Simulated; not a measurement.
# AlH8NO3Si: single points with varied inputs, part 2 of 2

Gaussian basis; the settings change from run to run.

### Step 8. rPW86-PBE/pcseg-2

This run has atoms shaken by 0.15 Å, D3(BJ) dispersion.

File in.yaml:

```yaml
crystal:
  periodic: [false, false, false]
  atoms:
    - {symbol: O, position_ang: [-2.307817, -0.237275, 0.212583]}
    - {symbol: Al, position_ang: [-0.909030, 0.653290, 0.565982]}
    - {symbol: O, position_ang: [-0.106050, -0.459557, 1.498684]}
    - {symbol: O, position_ang: [-0.653811, 2.101223, 0.999466]}
    - {symbol: N, position_ang: [0.247210, 0.434704, -1.313108]}
    - {symbol: Si, position_ang: [1.688709, -0.893544, -0.684965]}
    - {symbol: H, position_ang: [-3.183482, 0.240177, 0.371460]}
    - {symbol: H, position_ang: [-0.423987, -1.595145, 1.988269]}
    - {symbol: H, position_ang: [-0.744837, 2.129365, 1.738905]}
    - {symbol: H, position_ang: [0.455457, 1.060632, -1.357743]}
    - {symbol: H, position_ang: [-0.428436, -0.020450, -1.505725]}
    - {symbol: H, position_ang: [1.248793, -2.336924, -0.360345]}
    - {symbol: H, position_ang: [2.664522, -0.226104, 0.425741]}
    - {symbol: H, position_ang: [2.480167, -0.713122, -1.994440]}
basis:
  gaussian: {orbitals: pcseg-2}
hamiltonian: {xc: {name: rPW86-PBE}, dispersion: d3bj}
output: {forces: true}
```

Launch:

```
dft run in.yaml --threads 4 --pin off --events-out ev --progress --plain --max-ram 11315MiB
```

Log:

```text
Functional definition: rPW86-PBE
  name "rPW86-PBE"
  cite "Murray, Lee & Langreth, J. Chem. Theory Comput. 5, 2754 (2009) doi:10.1021/ct900365q"
  cite "Perdew, Burke & Ernzerhof, Phys. Rev. Lett. 77, 3865 (1996) doi:10.1103/PhysRevLett.77.3865"
  parent pbe
  exchange = rpw86_x
  correlation = pbe_c
1548 factors; their error is unknown
mean field evaluation 1: about -22222.4675 eV, gradient 1.6e2 eV
mean field evaluation 2: about -21855.3929 eV, gradient 3.5e2 eV
mean field evaluation 4: about -22246.3059 eV, gradient 7.8e1 eV
mean field evaluation 8: about -22263.2060 eV, gradient 4.9e0 eV
mean field evaluation 16: about -22263.1869 eV, gradient 2.2e-2 eV
mean field -22263.18688434 eV, -818.1570274695 hartree, gradient 4.7e-5 eV, S^2 0.000000; 0 other end points of the search recorded, 0 dependent functions left out
the calculation of the forces begins
reference -22263.18705809 eV, -818.1570338545 hartree; 33, 33 occupied and 267, 267 virtual orbitals, 1548 factors
Total energy: -22263.51927731 eV, -818.1692426857 hartree
Atom 0 at    -2.307817    -0.237275     0.212583 Å, force    -3.316469     1.035278    -0.389487 eV/Å
Atom 1 at    -0.909030     0.653290     0.565982 Å, force    -0.930166    -6.640646    -3.481400 eV/Å
Atom 2 at    -0.106050    -0.459557     1.498684 Å, force     1.202631    -6.796370     3.863004 eV/Å
Atom 3 at    -0.653811     2.101223     0.999466 Å, force     3.685428     5.678047   -22.430532 eV/Å
Atom 4 at     0.247210     0.434704    -1.313108 Å, force    -5.173955   -47.655309    10.920227 eV/Å
Atom 5 at     1.688709    -0.893544    -0.684965 Å, force     0.314144     2.243081    -0.110790 eV/Å
Atom 6 at    -3.183482     0.240177     0.371460 Å, force     1.435432    -1.043013    -0.563667 eV/Å
Atom 7 at    -0.423987    -1.595145     1.988269 Å, force     1.147532     5.347401    -2.443606 eV/Å
Atom 8 at    -0.744837     2.129365     1.738905 Å, force    -2.652392     2.306140    25.157607 eV/Å
Atom 9 at     0.455457     1.060632    -1.357743 Å, force    16.824715    52.253965    -5.097128 eV/Å
Atom 10 at    -0.428436    -0.020450    -1.505725 Å, force   -11.015066    -6.356561    -4.566195 eV/Å
Atom 11 at     1.248793    -2.336924    -0.360345 Å, force     0.049450     1.067935    -0.389013 eV/Å
Atom 12 at     2.664522    -0.226104     0.425741 Å, force    -1.317913    -0.776551    -1.114813 eV/Å
Atom 13 at     2.480167    -0.713122    -1.994440 Å, force    -0.253370    -0.663398     0.645794 eV/Å
Dipole moment:     0.044203    -0.209514    -0.101610 e Å
```

Run time: 9.5 s. Hardware: 4 threads of Arm Neoverse V1, shared host.

Largest force 55.132 eV/Å, dipole 1.14 D.

### Step 9. CAM-B3LYP/6-31G*

This run has a grid of angular degree 47, a point charge of 0.50 e beside it, D3(BJ) dispersion, the search for lower states set to light.

File in.yaml:

```yaml
crystal:
  periodic: [false, false, false]
  atoms:
    - {symbol: O, position_ang: [-2.399431, -0.176125, 0.043481]}
    - {symbol: Al, position_ang: [-0.892403, 0.422994, 0.616064]}
    - {symbol: O, position_ang: [0.023018, -0.631059, 1.637434]}
    - {symbol: O, position_ang: [-0.735450, 2.113329, 0.889684]}
    - {symbol: N, position_ang: [0.239686, 0.211156, -1.031788]}
    - {symbol: Si, position_ang: [1.623960, -0.896837, -0.749030]}
    - {symbol: H, position_ang: [-3.191690, 0.353943, 0.094321]}
    - {symbol: H, position_ang: [-0.386401, -1.390474, 2.047201]}
    - {symbol: H, position_ang: [-0.409715, 2.452563, 1.720244]}
    - {symbol: H, position_ang: [0.536883, 1.146354, -1.297780]}
    - {symbol: H, position_ang: [-0.383582, -0.125379, -1.761332]}
    - {symbol: H, position_ang: [1.091834, -2.242297, -0.465177]}
    - {symbol: H, position_ang: [2.472930, -0.317895, 0.306922]}
    - {symbol: H, position_ang: [2.397560, -0.949670, -2.021442]}
basis:
  gaussian: {orbitals: "6-31G*", final_grid: {core_spheres: 20, valence_spheres: 16, degree: 47}, point_charges: [{charge: 0.50, position_ang: [5.814, -0.763, 0.058]}]}
hamiltonian: {xc: {name: CAM-B3LYP}, dispersion: d3bj}
scf: {lower_state_search: light}
output: {forces: true}
```

Same command.

Log:

```text
Functional definition: CAM-B3LYP
  name "CAM-B3LYP"
  cite "Yanai, Tew & Handy, Chem. Phys. Lett. 393, 51 (2004) doi:10.1016/j.cplett.2004.06.011"
  cite "Iikura, Tsuneda, Yanai & Hirao, J. Chem. Phys. 115, 3540 (2001) doi:10.1063/1.1383587"
  cite "Becke, Phys. Rev. A 38, 3098 (1988) doi:10.1103/PhysRevA.38.3098"
  cite "Lee, Yang & Parr, Phys. Rev. B 37, 785 (1988) doi:10.1103/PhysRevB.37.785"
  cite "Vosko, Wilk & Nusair, Can. J. Phys. 58, 1200 (1980) doi:10.1139/p80-159"
  parameter alpha = 0.19
  parameter beta = 0.46
  parameter omega = 0.33/bohr
  parameter ac = 0.81
  # Exact exchange under (alpha + beta erf(omega r))/r, Becke's under what is left of 1/r.
  exchange = (1 - alpha - beta)*b88_x + beta*b88_x_sr(omega) + alpha*exact_x + beta*exact_x_lr(omega)
  correlation = (1 - ac)*vwn5_c + ac*lyp_c
1097 factors; integrals over basis functions are off by at most 8.0e-4 eV
381 factors; integrals over basis functions are off by at most 5.9e-6 eV
mean field evaluation 1: about -22223.7265 eV, gradient 9.1e1 eV
mean field evaluation 2: about -22216.5383 eV, gradient 1.1e2 eV
mean field evaluation 4: about -22237.7151 eV, gradient 3.3e0 eV
mean field evaluation 8: about -22237.9751 eV, gradient 1.1e-1 eV
mean field evaluation 16: about -22237.9751 eV, gradient 4.0e-5 eV
mean field -22237.97510343 eV, -817.2305116103 hartree, gradient 4.0e-5 eV, S^2 0.000000; 0 other end points of the search recorded, 0 dependent functions left out
the calculation of the forces begins
reference -22237.97525771 eV, -817.2305172800 hartree; 33, 33 occupied and 81, 81 virtual orbitals, 1097 factors
Total energy: -22238.24629044 eV, -817.2404775490 hartree
Atom 0 at    -2.399431    -0.176125     0.043481 Å, force     0.292399    -0.283400    -0.094963 eV/Å
Atom 1 at    -0.892403     0.422994     0.616064 Å, force    -0.260513     0.079863     0.049088 eV/Å
Atom 2 at     0.023018    -0.631059     1.637434 Å, force     0.481088     0.176328    -0.099658 eV/Å
Atom 3 at    -0.735450     2.113329     0.889684 Å, force    -0.020531     0.039900    -0.390493 eV/Å
Atom 4 at     0.239686     0.211156    -1.031788 Å, force     0.220300    -0.047427    -0.025756 eV/Å
Atom 5 at     1.623960    -0.896837    -0.749030 Å, force    -0.382500    -0.185022     0.087679 eV/Å
Atom 6 at    -3.191690     0.353943     0.094321 Å, force    -0.306296     0.220881     0.051492 eV/Å
Atom 7 at    -0.386401    -1.390474     2.047201 Å, force    -0.232473    -0.295510     0.140996 eV/Å
Atom 8 at    -0.409715     2.452563     1.720244 Å, force     0.069580     0.098447     0.378760 eV/Å
Atom 9 at     0.536883     1.146354    -1.297780 Å, force    -0.023009     0.207083    -0.014634 eV/Å
Atom 10 at    -0.383582    -0.125379    -1.761332 Å, force    -0.172145    -0.065124    -0.097094 eV/Å
Atom 11 at     1.091834    -2.242297    -0.465177 Å, force     0.118581     0.053723    -0.026453 eV/Å
Atom 12 at     2.472930    -0.317895     0.306922 Å, force     0.110322    -0.010955    -0.027222 eV/Å
Atom 13 at     2.397560    -0.949670    -2.021442 Å, force     0.106065     0.003762     0.049199 eV/Å
Dipole moment:     0.134699    -0.057707    -0.390792 e Å
```

Wall time 4 s (4 threads of Arm Neoverse V1, shared host).

Largest force 0.522 eV/Å, dipole 2.00 D.

### Step 10. PBEsol/def2-SVP

Set apart from the defaults: charge -1, multiplicity 2, D3(BJ) with three-body dispersion.

Changes to in.yaml since step 9:

```diff
@@ -18,5 +18,6 @@
 basis:
-  gaussian: {orbitals: "6-31G*", final_grid: {core_spheres: 20, valence_spheres: 16, degree: 47}, point_charges: [{charge: 0.50, position_ang: [5.814, -0.763, 0.058]}]}
-hamiltonian: {xc: {name: CAM-B3LYP}, dispersion: d3bj}
-scf: {lower_state_search: light}
+  gaussian: {orbitals: def2-SVP}
+total_charge: -1
+magnetization: {spin_polarized: true, initial_magnetization: 1}
+hamiltonian: {xc: {name: PBEsol}, dispersion: d3bjatm}
 output: {forces: true}
```

Same command.

Log:

```text
Functional definition: PBEsol
  name "PBEsol"
  cite "Perdew et al., Phys. Rev. Lett. 100, 136406 (2008) doi:10.1103/PhysRevLett.100.136406"
  cite "Perdew, Burke & Ernzerhof, Phys. Rev. Lett. 77, 3865 (1996) doi:10.1103/PhysRevLett.77.3865"
  parent pbesol
  exchange = pbesol_x
  correlation = pbesol_c
1454 factors; their error is unknown
mean field evaluation 1: about -22147.7147 eV, gradient 5.5e1 eV
mean field evaluation 2: about -22117.8793 eV, gradient 1.0e2 eV
mean field evaluation 4: about -22158.7239 eV, gradient 6.1e0 eV
mean field evaluation 8: about -22159.0173 eV, gradient 1.9e-1 eV
mean field evaluation 16: about -22158.9426 eV, gradient 3.5e-4 eV
mean field -22158.94260875 eV, -814.3261210008 hartree, gradient 3.0e-5 eV, S^2 0.751307; 1 other end points of the search recorded, 0 dependent functions left out
the calculation of the forces begins
reference -22158.94266236 eV, -814.3261229709 hartree; 34, 33 occupied and 98, 99 virtual orbitals, 1454 factors
Total energy: -22159.07842971 eV, -814.3311123289 hartree
Atom 0 at    -2.399431    -0.176125     0.043481 Å, force    -0.047733    -0.960446    -0.266513 eV/Å
Atom 1 at    -0.892403     0.422994     0.616064 Å, force     0.445900    -0.113670    -0.495791 eV/Å
Atom 2 at     0.023018    -0.631059     1.637434 Å, force     0.833852     0.432190     0.271476 eV/Å
Atom 3 at    -0.735450     2.113329     0.889684 Å, force    -0.463628     0.655883    -0.741736 eV/Å
Atom 4 at     0.239686     0.211156    -1.031788 Å, force    -0.447986    -0.112501     1.187344 eV/Å
Atom 5 at     1.623960    -0.896837    -0.749030 Å, force     0.817146    -0.640085     0.175607 eV/Å
Atom 6 at    -3.191690     0.353943     0.094321 Å, force    -0.764454     0.656421     0.122705 eV/Å
Atom 7 at    -0.386401    -1.390474     2.047201 Å, force    -0.495073    -0.802957     0.310607 eV/Å
Atom 8 at    -0.409715     2.452563     1.720244 Å, force     0.359413     0.211453     0.931320 eV/Å
Atom 9 at     0.536883     1.146354    -1.297780 Å, force     0.503796     1.242457    -0.325316 eV/Å
Atom 10 at    -0.383582    -0.125379    -1.761332 Å, force    -0.820244    -0.547586    -0.998237 eV/Å
Atom 11 at     1.091834    -2.242297    -0.465177 Å, force    -0.424710    -0.466430     0.014388 eV/Å
Atom 12 at     2.472930    -0.317895     0.306922 Å, force     0.230592     0.422353     0.356739 eV/Å
Atom 13 at     2.397560    -0.949670    -2.021442 Å, force     0.273130     0.022919    -0.542593 eV/Å
Dipole moment:    -0.256242     0.135811     0.100512 e Å
```

Wall time 3.8 s (4 threads of Arm Neoverse V1, shared host).

Largest force 1.403 eV/Å, ⟨S²⟩ 0.751.

### Step 11. The runs in one table

| level | charge | multiplicity | geometry | functions | energy (eV) | time |
| --- | --- | --- | --- | --- | --- | --- |
| SPW92/def2-mTZVP | 0 | 1 | shaken | 159 | -22126.924 | 7 s |
| r2SCAN50/STO-3G | 0 | 1 | relaxed | 46 | -21957.986 | 1.8 s |
| SPW92/aug-pcseg-2 | 0 | 3 | relaxed | 468 | -22123.850 | 79 s |
| RPBE/ANO-RCC-VTZP | 0 | 3 | relaxed | 300 | -22272.908 | 82 s |
| revPBE0/def2-mTZVP | -1 | 2 | relaxed | 159 | -22236.927 | 8 s |
| B3LYP/def2-SVP | 0 | 1 | relaxed | 132 | -22233.146 | 1.9 s |
| rPW86-PBE/pcseg-2 | 0 | 1 | shaken | 300 | -22263.519 | 9.5 s |
| CAM-B3LYP/6-31G* | 0 | 1 | relaxed, point charge | 114 | -22238.246 | 4 s |
| PBEsol/def2-SVP | -1 | 2 | relaxed | 132 | -22159.078 | 3.8 s |

### Step 12. Outcome

This closing draws on all 2 parts.

| quantity | value |
| --- | --- |
| runs | 9 |
| quickest | r2SCAN50/STO-3G, 1.8 s |
| slowest | RPBE/ANO-RCC-VTZP, 82 s |
| spread of total energies, same state and geometry | 275.2 eV |

In words: RPBE/ANO-RCC-VTZP took 45 times as long as r2SCAN50/STO-3G. The jobs differ in tasks and options as well as level. Total energies at one charge and spin differ by 275 eV between levels, so only differences within one level mean anything. At the PBE0-D4/def2-TZVP geometry and in the same state, the sound runs without point charges leave forces up to 3.54 eV/Å (r2SCAN50/STO-3G), against 55.1 eV/Å where the atoms were moved.
